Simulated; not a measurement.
**AsBr− (doublet): wave-function methods side by side at distance As1–Br2 = 2.438 Å, aug-cc-pVDZ**

How much of the correlation energy of AsBr− (doublet) does each wave-function method recover here?

Method: aug-cc-pVDZ, core rule «outside noble gas», up to 28 orbitals frozen; program: unnamed code, Gaussian basis.

Plan: UHF; CCSD(T) on ROHF; CCSD(T) on UHF; BCCD(T) on ROHF; CISD; CCSDT(Q) on ROHF; CCSDT(Q) on UHF; CASSCF and MRCISD+Q, 3 electrons in 3 orbitals; CASSCF and NEVPT2, 3 electrons in 3 orbitals; CASSCF and MRCISD+Q, 13 electrons in 8 orbitals; CASSCF and MRCISD+Q(relaxed), 13 electrons in 8 orbitals; CASSCF and NEVPT2, 13 electrons in 8 orbitals.

20 further runs of the same task are left out: 1 for a known fault of the program, 18 that didn't finish, 1 set aside as unsound or not needed.

## (1) The geometry

The geometry derives from a PBE0/def2-TZVPD stationary point (not a proven minimum). One bond is set to the value named and the two fragments are kept rigid. No spin-orbit coupling is included. The filled d shell of As, Br may be among the frozen orbitals whatever the setting's name suggests; the logs give the count.

2 atoms, charge -1, spin multiplicity 2.

Atoms are counted from 1 here; the program's logs count them from 0.

Bond lengths: As1–Br2 2.438 Å.

In the tables R marks a restricted open-shell determinant and U an unrestricted one; 'pair' is the active space of 3 electrons in 3 orbitals; 'valence' is the active space of 13 electrons in 8 orbitals; energies count from the table's Hartree-Fock row.

## (2) UHF

in.yaml reads:

```yaml
crystal:
  periodic: [false, false, false]
  atoms:
    - {symbol: As, position_ang: [0.000000, 0.000000, 0.000000]}
    - {symbol: Br, position_ang: [0.000000, 0.000000, 2.438300]}
basis:
  gaussian: {orbitals: aug-cc-pVDZ}
total_charge: -1
magnetization: {spin_polarized: true, initial_magnetization: 1}
hamiltonian: {xc: hf}
output: {orbitals: {seedname: orbitals}}
```

Started as:

```
dft run in.yaml --threads 1 --pin off --events-out ev --progress --plain --max-ram 2393MiB
```

The log of the run:

```text
Functional definition: HF
  name "HF"
  cite "Fock, Z. Phys. 61, 126 (1930) doi:10.1007/BF01340294"
  parent pbe
  exchange = exact_x
  correlation = 0
819 factors; integrals over basis functions are off by at most 7.1e-4 eV
mean field evaluation 1: about -130792.9499 eV, gradient 1.2e1 eV
mean field evaluation 2: about -130792.9501 eV, gradient 1.2e1 eV
mean field evaluation 4: about -130794.3147 eV, gradient 1.4e0 eV
mean field evaluation 8: about -130794.3654 eV, gradient 2.9e-2 eV
mean field evaluation 16: about -130794.3654 eV, gradient 1.4e-5 eV
mean field evaluation 32: about -130790.6602 eV, gradient 6.9e0 eV
mean field evaluation 64: about -130793.0553 eV, gradient 2.1e0 eV
mean field evaluation 96: about -130788.0467 eV, gradient 5.5e0 eV
mean field evaluation 128: about -130782.8734 eV, gradient 7.6e0 eV
mean field -130794.36538392 eV, -4806.6042722540 hartree, gradient 1.4e-5 eV, S^2 0.762874; 2 other end points of the search recorded, 0 dependent functions left out
reference -130794.36538392 eV, -4806.6042722540 hartree; 35, 34 occupied and 37, 38 virtual orbitals, 819 factors
Total energy: -130794.36538392 eV, -4806.6042722540 hartree
```

It took 6.5 s on 1 thread of AMD EPYC 9R45, shared host.

From the report: ⟨S²⟩ of the determinant 0.763 (pure doublet: 0.75).

## (3) CCSD(T) on ROHF

in.yaml reads:

```yaml
crystal:
  periodic: [false, false, false]
  atoms:
    - {symbol: As, position_ang: [0.000000, 0.000000, 0.000000]}
    - {symbol: Br, position_ang: [0.000000, 0.000000, 2.438300]}
basis:
  gaussian: {orbitals: aug-cc-pVDZ}
total_charge: -1
magnetization: {spin_polarized: false, initial_magnetization: 1}
correlation: {method: ccsd_t, electrons: outside_noble_gas}
output: {forces: true}
```

Launched as before.

The log of the run, shortened:

```text
Functional definition: HF
  name "HF"
  cite "Fock, Z. Phys. 61, 126 (1930) doi:10.1007/BF01340294"
  parent pbe
[...]
819 factors; integrals over basis functions are off by at most 7.1e-4 eV
[...]
mean field -130794.26598223 eV, -4806.6006193091 hartree, gradient 2.3e-6 eV, S^2 0.750000; 8 other end points of the search recorded, 0 dependent functions left out
[...]
determinant -130794.26598223 eV, -4806.6006193091 hartree, with singles and doubles -130800.83852262 eV, -4806.8421557137 hartree
determinant -130791.72356825 eV, -4806.5071873189 hartree, with singles and doubles -130798.55349492 eV, -4806.7581824946 hartree
determinant -130789.56130039 eV, -4806.4277254406 hartree, with singles and doubles -130796.48774499 eV, -4806.6822675848 hartree
28 core orbitals not correlated: weight in the atoms' cores, before any rotation towards them, 1.000 or more for the frozen orbitals, at most 0.000 for the correlated occupied ones
reference -130794.26598223 eV, -4806.6006193091 hartree; 7, 6 occupied and 37, 38 virtual orbitals, 819 factors
second order -5.84882954 eV of doubles, -0.05972302 eV of singles
cycle   1  -6.57265543 eV  change   -1.2e-4 eV  update   6.5e-4
[...]
cycle   8  -6.57278469 eV  change    3.2e-6 eV  update   1.6e-6
perturbative correction -0.21828387 eV, -0.0080217842 hartree
[...]
Total energy: -130801.05705078 eV, -4806.8501864755 hartree
Atom 0 at     0.000000     0.000000     0.000000 Å, force    -0.000000     0.000000    -0.616068 eV/Å
Atom 1 at     0.000000     0.000000     2.438300 Å, force    -0.000000     0.000000     0.616068 eV/Å
Dipole moment:    -0.000000     0.000000     0.388703 e Å
```

It took 19 s on 1 thread of AMD EPYC 9R45, shared host.

From the report: correlation -6.7911 eV; T1 0.019; largest double amplitude 0.06.

## (4) CCSD(T) on UHF

Edit in.yaml of step 3 so:

```diff
@@ -8,3 +8,3 @@
 total_charge: -1
-magnetization: {spin_polarized: false, initial_magnetization: 1}
+magnetization: {spin_polarized: true, initial_magnetization: 1}
 correlation: {method: ccsd_t, electrons: outside_noble_gas}
```

The command is unchanged.

The log of the run, shortened:

```text
Functional definition: HF
  name "HF"
  cite "Fock, Z. Phys. 61, 126 (1930) doi:10.1007/BF01340294"
  parent pbe
[...]
819 factors; integrals over basis functions are off by at most 7.1e-4 eV
[...]
mean field -130794.36538392 eV, -4806.6042722540 hartree, gradient 1.1e-6 eV, S^2 0.762874; 17 other end points of the search recorded, 0 dependent functions left out
determinant -130794.36538392 eV, -4806.6042722540 hartree, with singles and doubles -130800.84302075 eV, -4806.8423210170 hartree
determinant -130793.21604142 eV, -4806.5620346964 hartree, with singles and doubles -130799.55994194 eV, -4806.7951687401 hartree
determinant -130793.11671643 eV, -4806.5583845700 hartree, with singles and doubles -130799.42066999 eV, -4806.7900505904 hartree
determinant -130791.80555286 eV, -4806.5102001975 hartree, with singles and doubles -130798.55758181 eV, -4806.7583326849 hartree
[...]
determinant -130790.98700573 eV, -4806.4801191456 hartree, with singles and doubles -130796.98491152 eV, -4806.7005381179 hartree
28 core orbitals not correlated: weight in the atoms' cores, before any rotation towards them, 1.000 or more for the frozen orbitals, at most 0.000 for the correlated occupied ones
reference -130794.36538392 eV, -4806.6042722540 hartree; 7, 6 occupied and 37, 38 virtual orbitals, 819 factors
second order -5.79440126 eV of doubles, -0.00000000 eV of singles
cycle   1  -6.47781834 eV  change   -1.8e-4 eV  update   7.0e-4
[...]
cycle  11  -6.47800480 eV  change   -6.2e-8 eV  update   7.5e-8
perturbative correction -0.21533056 eV, -0.0079132522 hartree
[...]
Total energy: -130801.05871928 eV, -4806.8502477917 hartree
Atom 0 at     0.000000     0.000000     0.000000 Å, force     0.000000     0.000000    -0.616975 eV/Å
Atom 1 at     0.000000     0.000000     2.438300 Å, force     0.000000     0.000000     0.616975 eV/Å
Dipole moment:    -0.000000     0.000000     0.388221 e Å
```

Run time: 39 s. Hardware: 1 thread of AMD EPYC 9R45, shared host.

From the report: ⟨S²⟩ of the determinant 0.763 (pure doublet: 0.75); correlation -6.6933 eV; T1 0.016; largest double amplitude 0.06.

## (5) BCCD(T) on ROHF

in.yaml reads:

```yaml
crystal:
  periodic: [false, false, false]
  atoms:
    - {symbol: As, position_ang: [0.000000, 0.000000, 0.000000]}
    - {symbol: Br, position_ang: [0.000000, 0.000000, 2.438300]}
basis:
  gaussian: {orbitals: aug-cc-pVDZ}
total_charge: -1
magnetization: {spin_polarized: false, initial_magnetization: 1}
correlation: {method: bccd_t, electrons: outside_noble_gas}
```

Same command.

The log of the run, shortened:

```text
Functional definition: HF
  name "HF"
  cite "Fock, Z. Phys. 61, 126 (1930) doi:10.1007/BF01340294"
  parent pbe
[...]
819 factors; integrals over basis functions are off by at most 7.1e-4 eV
[...]
mean field -130794.26598223 eV, -4806.6006193091 hartree, gradient 2.3e-6 eV, S^2 0.750000; 8 other end points of the search recorded, 0 dependent functions left out
[...]
determinant -130794.26598223 eV, -4806.6006193091 hartree, with singles and doubles -130800.83852262 eV, -4806.8421557137 hartree
determinant -130791.72356825 eV, -4806.5071873189 hartree, with singles and doubles -130798.55349492 eV, -4806.7581824946 hartree
determinant -130789.56130039 eV, -4806.4277254406 hartree, with singles and doubles -130796.48774499 eV, -4806.6822675848 hartree
28 core orbitals not correlated: weight in the atoms' cores, before any rotation towards them, 1.000 or more for the frozen orbitals, at most 0.000 for the correlated occupied ones
reference -130794.26598223 eV, -4806.6006193091 hartree; 7, 6 occupied and 37, 38 virtual orbitals, 819 factors
second order -5.84882954 eV of doubles, -0.05972302 eV of singles
cycle   1  -6.56553814 eV  change    7.0e-3 eV  update   6.8e-3
[...]
cycle   8  -6.56491808 eV  change   -5.3e-7 eV  update   6.9e-6
perturbative correction -0.22640611 eV, -0.0083202711 hartree
Total energy: -130801.05730642 eV, -4806.8501958698 hartree
```

It took 16 s on 1 thread of AMD EPYC 9R45, shared host.

From the report: correlation -6.7913 eV; largest double amplitude 0.05.

## (6) CISD

Edit in.yaml of step 5 so:

```diff
@@ -9,2 +9,2 @@
 magnetization: {spin_polarized: false, initial_magnetization: 1}
-correlation: {method: bccd_t, electrons: outside_noble_gas}
+correlation: {active_space: {ras: {orbitals: [6, 1, 37], electrons: 13, max_holes: 2, max_particles: 2}, fixed_orbitals: true}}
```

Same command.

The log of the run:

```text
Functional definition: HF
  name "HF"
  cite "Fock, Z. Phys. 61, 126 (1930) doi:10.1007/BF01340294"
  parent pbe
  exchange = exact_x
  correlation = 0
819 factors; integrals over basis functions are off by at most 7.1e-4 eV
mean field evaluation 1: about -130792.9744 eV, gradient 1.6e1 eV
mean field evaluation 2: about -130792.9746 eV, gradient 1.6e1 eV
mean field evaluation 4: about -130794.2510 eV, gradient 1.2e0 eV
mean field evaluation 8: about -130794.2660 eV, gradient 1.6e-4 eV
mean field evaluation 16: about -130789.5613 eV, gradient 4.4e-2 eV
mean field evaluation 32: about -130794.2660 eV, gradient 1.5e-3 eV
mean field evaluation 64: about -130794.2656 eV, gradient 1.8e-1 eV
mean field -130794.26598223 eV, -4806.6006193091 hartree, gradient 2.3e-6 eV, S^2 0.750000; 7 other end points of the search recorded, 0 dependent functions left out
reference -130794.26598223 eV, -4806.6006193091 hartree; 35, 34 occupied and 37, 38 virtual orbitals, 819 factors
state -130800.23572411 eV, -4806.8200032770 hartree
Total energy: -130800.23572411 eV, -4806.8200032770 hartree
```

It took 11 s on 1 thread of AMD EPYC 9R45, shared host.

From the report: 33,497 determinants.

## (7) CCSDT(Q) on ROHF

Edit in.yaml of step 6 so:

```diff
@@ -9,2 +9,2 @@
 magnetization: {spin_polarized: false, initial_magnetization: 1}
-correlation: {active_space: {ras: {orbitals: [6, 1, 37], electrons: 13, max_holes: 2, max_particles: 2}, fixed_orbitals: true}}
+correlation: {method: ccsdt_q, electrons: outside_noble_gas}
```

The command is unchanged.

The log of the run, shortened:

```text
Functional definition: HF
  name "HF"
  cite "Fock, Z. Phys. 61, 126 (1930) doi:10.1007/BF01340294"
  parent pbe
[...]
1268 factors; integrals over basis functions are off by at most 1.4e-7 eV
[...]
mean field -130794.26602489 eV, -4806.6006208772 hartree, gradient 5.8e-6 eV, S^2 0.750000; 9 other end points of the search recorded, 0 dependent functions left out
[...]
determinant -130794.26602489 eV, -4806.6006208772 hartree, with singles and doubles -130800.83856301 eV, -4806.8421571980 hartree
determinant -130791.72361030 eV, -4806.5071888642 hartree, with singles and doubles -130798.55353715 eV, -4806.7581840465 hartree
determinant -130789.56133508 eV, -4806.4277267154 hartree, with singles and doubles -130796.48778355 eV, -4806.6822690016 hartree
28 core orbitals not correlated: weight in the atoms' cores, before any rotation towards them, 1.000 or more for the frozen orbitals, at most 0.000 for the correlated occupied ones
reference -130794.26602489 eV, -4806.6006208772 hartree; 7, 6 occupied and 37, 38 virtual orbitals, 1268 factors
second order -5.84883173 eV of doubles, -0.05972314 eV of singles
cycle   1  -6.37074799 eV  change   -4.6e-1 eV  update   8.4e-2
[...]
cycle  18  -6.81624396 eV  change    7.8e-7 eV  update   1.1e-6
perturbative correction -0.01644921 eV, -0.0006044973 hartree
Total energy: -130801.09871807 eV, -4806.8517177200 hartree
```

Run time: 61 s. Hardware: 1 thread of AMD EPYC 9R45, shared host; peak memory 1 GiB.

From the report: correlation -6.8327 eV; T1 0.020; largest double amplitude 0.06.

## (8) CCSDT(Q) on UHF

Edit in.yaml of step 7 so:

```diff
@@ -8,3 +8,3 @@
 total_charge: -1
-magnetization: {spin_polarized: false, initial_magnetization: 1}
+magnetization: {spin_polarized: true, initial_magnetization: 1}
 correlation: {method: ccsdt_q, electrons: outside_noble_gas}
```

Launched as before.

The log of the run, shortened:

```text
Functional definition: HF
  name "HF"
  cite "Fock, Z. Phys. 61, 126 (1930) doi:10.1007/BF01340294"
  parent pbe
[...]
1268 factors; integrals over basis functions are off by at most 1.4e-7 eV
[...]
mean field -130794.36542692 eV, -4806.6042738342 hartree, gradient 1.3e-6 eV, S^2 0.762874; 18 other end points of the search recorded, 0 dependent functions left out
determinant -130794.36542692 eV, -4806.6042738342 hartree, with singles and doubles -130800.84306151 eV, -4806.8423225149 hartree
determinant -130793.21608331 eV, -4806.5620362355 hartree, with singles and doubles -130799.55998257 eV, -4806.7951702334 hartree
determinant -130793.11676119 eV, -4806.5583862151 hartree, with singles and doubles -130799.42071198 eV, -4806.7900521338 hartree
determinant -130791.80559532 eV, -4806.5102017580 hartree, with singles and doubles -130798.55762330 eV, -4806.7583342095 hartree
determinant -130791.42037702 eV, -4806.4960452468 hartree, with singles and doubles -130797.77476869 eV, -4806.7295648334 hartree
determinant -130791.07667271 eV, -4806.4834143462 hartree, with singles and doubles -130797.42401952 eV, -4806.7166750392 hartree
determinant -130790.98704927 eV, -4806.4801207456 hartree, with singles and doubles -130796.98500604 eV, -4806.7005415911 hartree
28 core orbitals not correlated: weight in the atoms' cores, before any rotation towards them, 1.000 or more for the frozen orbitals, at most 0.000 for the correlated occupied ones
reference -130794.36542692 eV, -4806.6042738342 hartree; 7, 6 occupied and 37, 38 virtual orbitals, 1268 factors
second order -5.79440305 eV of doubles, -0.00000000 eV of singles
cycle   1  -6.26418405 eV  change   -4.7e-1 eV  update   8.4e-2
[...]
cycle  18  -6.71909828 eV  change    6.8e-7 eV  update   1.3e-6
perturbative correction -0.01746429 eV, -0.0006418009 hartree
Total energy: -130801.10198949 eV, -4806.8518379425 hartree
```

It took 85 s on 1 thread of AMD EPYC 9R45, shared host; peak memory 0.79 GiB.

From the report: ⟨S²⟩ of the determinant 0.763 (pure doublet: 0.75); correlation -6.7366 eV; T1 0.017; largest double amplitude 0.06.

## (9) CASSCF and MRCISD+Q, 3 electrons in 3 orbitals

in.yaml reads:

```yaml
crystal:
  periodic: [false, false, false]
  atoms:
    - {symbol: As, position_ang: [0.000000, 0.000000, 0.000000]}
    - {symbol: Br, position_ang: [0.000000, 0.000000, 2.438300]}
basis:
  gaussian: {orbitals: aug-cc-pVDZ}
total_charge: -1
magnetization: {spin_polarized: false, initial_magnetization: 1}
correlation: {method: fic_mrcisd_q, electrons: outside_noble_gas, active_space: {window: {electrons: 3, orbitals: 3}}}
```

Launched as before.

The log of the run, shortened:

```text
Functional definition: HF
  name "HF"
  cite "Fock, Z. Phys. 61, 126 (1930) doi:10.1007/BF01340294"
  parent pbe
[...]
819 factors; integrals over basis functions are off by at most 7.1e-4 eV
[...]
mean field -130794.26598223 eV, -4806.6006193091 hartree, gradient 2.3e-6 eV, S^2 0.750000; 7 other end points of the search recorded, 0 dependent functions left out
reference -130794.26598223 eV, -4806.6006193091 hartree; 35, 34 occupied and 37, 38 virtual orbitals, 819 factors
state -130794.54813202 eV, -4806.6109881230 hartree
contracted CI cycle   1: correlation 0.00000000 eV, 0.0000000000 hartree, residual 1.81e1 eV
contracted CI cycle   2: correlation -5.58492448 eV, -0.2052421890 hartree, residual 2.79e0 eV
contracted CI cycle   3: correlation -5.74421013 eV, -0.2110958287 hartree, residual 7.17e-1 eV
[...]
contracted CI cycle   3: correlation -5.71560328 eV, -0.2100445465 hartree, residual 7.69e-1 eV
contracted CI cycle   4: correlation -5.72973606 eV, -0.2105639166 hartree, residual 2.71e-1 eV
contracted CI cycle   5: correlation -5.73183325 eV, -0.2106409868 hartree, residual 1.22e-1 eV
contracted CI cycle   6: correlation -5.73223553 eV, -0.2106557703 hartree, residual 5.14e-2 eV
contracted CI cycle   7: correlation -5.73231392 eV, -0.2106586511 hartree, residual 2.46e-2 eV
contracted CI cycle   8: correlation -5.73233246 eV, -0.2106593326 hartree, residual 1.15e-2 eV
contracted CI cycle   9: correlation -5.73233606 eV, -0.2106594648 hartree, residual 4.46e-3 eV
contracted CI cycle  10: correlation -5.73233654 eV, -0.2106594822 hartree, residual 1.49e-3 eV
state -130794.54552477 eV, -4806.6108923082 hartree; corrected -130800.95528041 eV, -4806.8464464833 hartree
state -130794.54813202 eV, -4806.6109881230 hartree; corrected -130800.98889040 eV, -4806.8476816276 hartree
Total energy: -130800.98889040 eV, -4806.8476816276 hartree
```

Run time: 17 s. Hardware: 1 thread of AMD EPYC 9R45, shared host.

From the report: 5 determinants; active occupations 1.97, 1.00, 0.03.

## (10) CASSCF and NEVPT2, 3 electrons in 3 orbitals

Edit in.yaml of step 9 so:

```diff
@@ -9,2 +9,2 @@
 magnetization: {spin_polarized: false, initial_magnetization: 1}
-correlation: {method: fic_mrcisd_q, electrons: outside_noble_gas, active_space: {window: {electrons: 3, orbitals: 3}}}
+correlation: {method: sc_nevpt2, electrons: outside_noble_gas, active_space: {window: {electrons: 3, orbitals: 3}}}
```

Launched as before.

The log of the run, shortened:

```text
Functional definition: HF
  name "HF"
  cite "Fock, Z. Phys. 61, 126 (1930) doi:10.1007/BF01340294"
  parent pbe
[...]
819 factors; integrals over basis functions are off by at most 7.1e-4 eV
[...]
mean field -130794.26598223 eV, -4806.6006193091 hartree, gradient 2.3e-6 eV, S^2 0.750000; 7 other end points of the search recorded, 0 dependent functions left out
reference -130794.26598223 eV, -4806.6006193091 hartree; 35, 34 occupied and 37, 38 virtual orbitals, 819 factors
state -130794.54813202 eV, -4806.6109881230 hartree
state -130794.54813202 eV, -4806.6109881230 hartree; corrected -130800.22173139 eV, -4806.8194890540 hartree
state -130794.54552477 eV, -4806.6108923082 hartree
state -130794.54552477 eV, -4806.6108923082 hartree; corrected -130800.07581449 eV, -4806.8141267070 hartree
state -130794.54813202 eV, -4806.6109881230 hartree; corrected -130800.22173139 eV, -4806.8194890540 hartree
Total energy: -130800.22173139 eV, -4806.8194890540 hartree
```

It took 17 s on 1 thread of AMD EPYC 9R45, shared host.

From the report: 5 determinants; active occupations 1.97, 1.00, 0.03.

## (11) CASSCF and MRCISD+Q, 13 electrons in 8 orbitals

in.yaml reads:

```yaml
crystal:
  periodic: [false, false, false]
  atoms:
    - {symbol: As, position_ang: [0.000000, 0.000000, 0.000000]}
    - {symbol: Br, position_ang: [0.000000, 0.000000, 2.438300]}
basis:
  gaussian: {orbitals: aug-cc-pVDZ}
total_charge: -1
magnetization: {spin_polarized: false, initial_magnetization: 1}
correlation: {method: fic_mrcisd_q, electrons: outside_noble_gas, active_space: {window: {electrons: 13, orbitals: 8}, shells: [{species: As, l: s, shell: 4}, {species: As, l: p, shell: 4}, {species: Br, l: s, shell: 4}, {species: Br, l: p, shell: 4}]}}
```

The command is unchanged.

The log of the run, shortened:

```text
Functional definition: HF
  name "HF"
  cite "Fock, Z. Phys. 61, 126 (1930) doi:10.1007/BF01340294"
  parent pbe
[...]
1268 factors; integrals over basis functions are off by at most 1.4e-7 eV
[...]
mean field -130794.26602489 eV, -4806.6006208772 hartree, gradient 5.8e-6 eV, S^2 0.750000; 8 other end points of the search recorded, 0 dependent functions left out
reference -130794.26602489 eV, -4806.6006208772 hartree; 35, 34 occupied and 37, 38 virtual orbitals, 1268 factors
state -130794.67741911 eV, -4806.6157393356 hartree
contracted CI cycle   1: correlation 0.00000000 eV, 0.0000000000 hartree, residual 1.80e1 eV
contracted CI cycle   2: correlation -5.46481110 eV, -0.2008281039 hartree, residual 3.18e0 eV
contracted CI cycle   3: correlation -5.66559666 eV, -0.2082068370 hartree, residual 6.61e-1 eV
contracted CI cycle   4: correlation -5.67494786 eV, -0.2085504873 hartree, residual 1.56e-1 eV
contracted CI cycle   5: correlation -5.67546313 eV, -0.2085694231 hartree, residual 3.81e-2 eV
contracted CI cycle   6: correlation -5.67549386 eV, -0.2085705524 hartree, residual 9.14e-3 eV
contracted CI cycle   7: correlation -5.67549572 eV, -0.2085706209 hartree, residual 2.35e-3 eV
contracted CI cycle   8: correlation -5.67549585 eV, -0.2085706256 hartree, residual 6.34e-4 eV
state -130794.67741911 eV, -4806.6157393356 hartree; corrected -130801.00108037 eV, -4806.8481296007 hartree
Total energy: -130801.00108037 eV, -4806.8481296007 hartree
Checks for a lower state left out: starts, orbital_swaps
```

Run time: 11 s. Hardware: 1 thread of AMD EPYC 9R45, shared host.

From the report: 56 determinants; active occupations 2.00, 2.00, 2.00, 2.00, 2.00, 1.97, 1.00, 0.03.

(Part 1 of 2 ends here.)
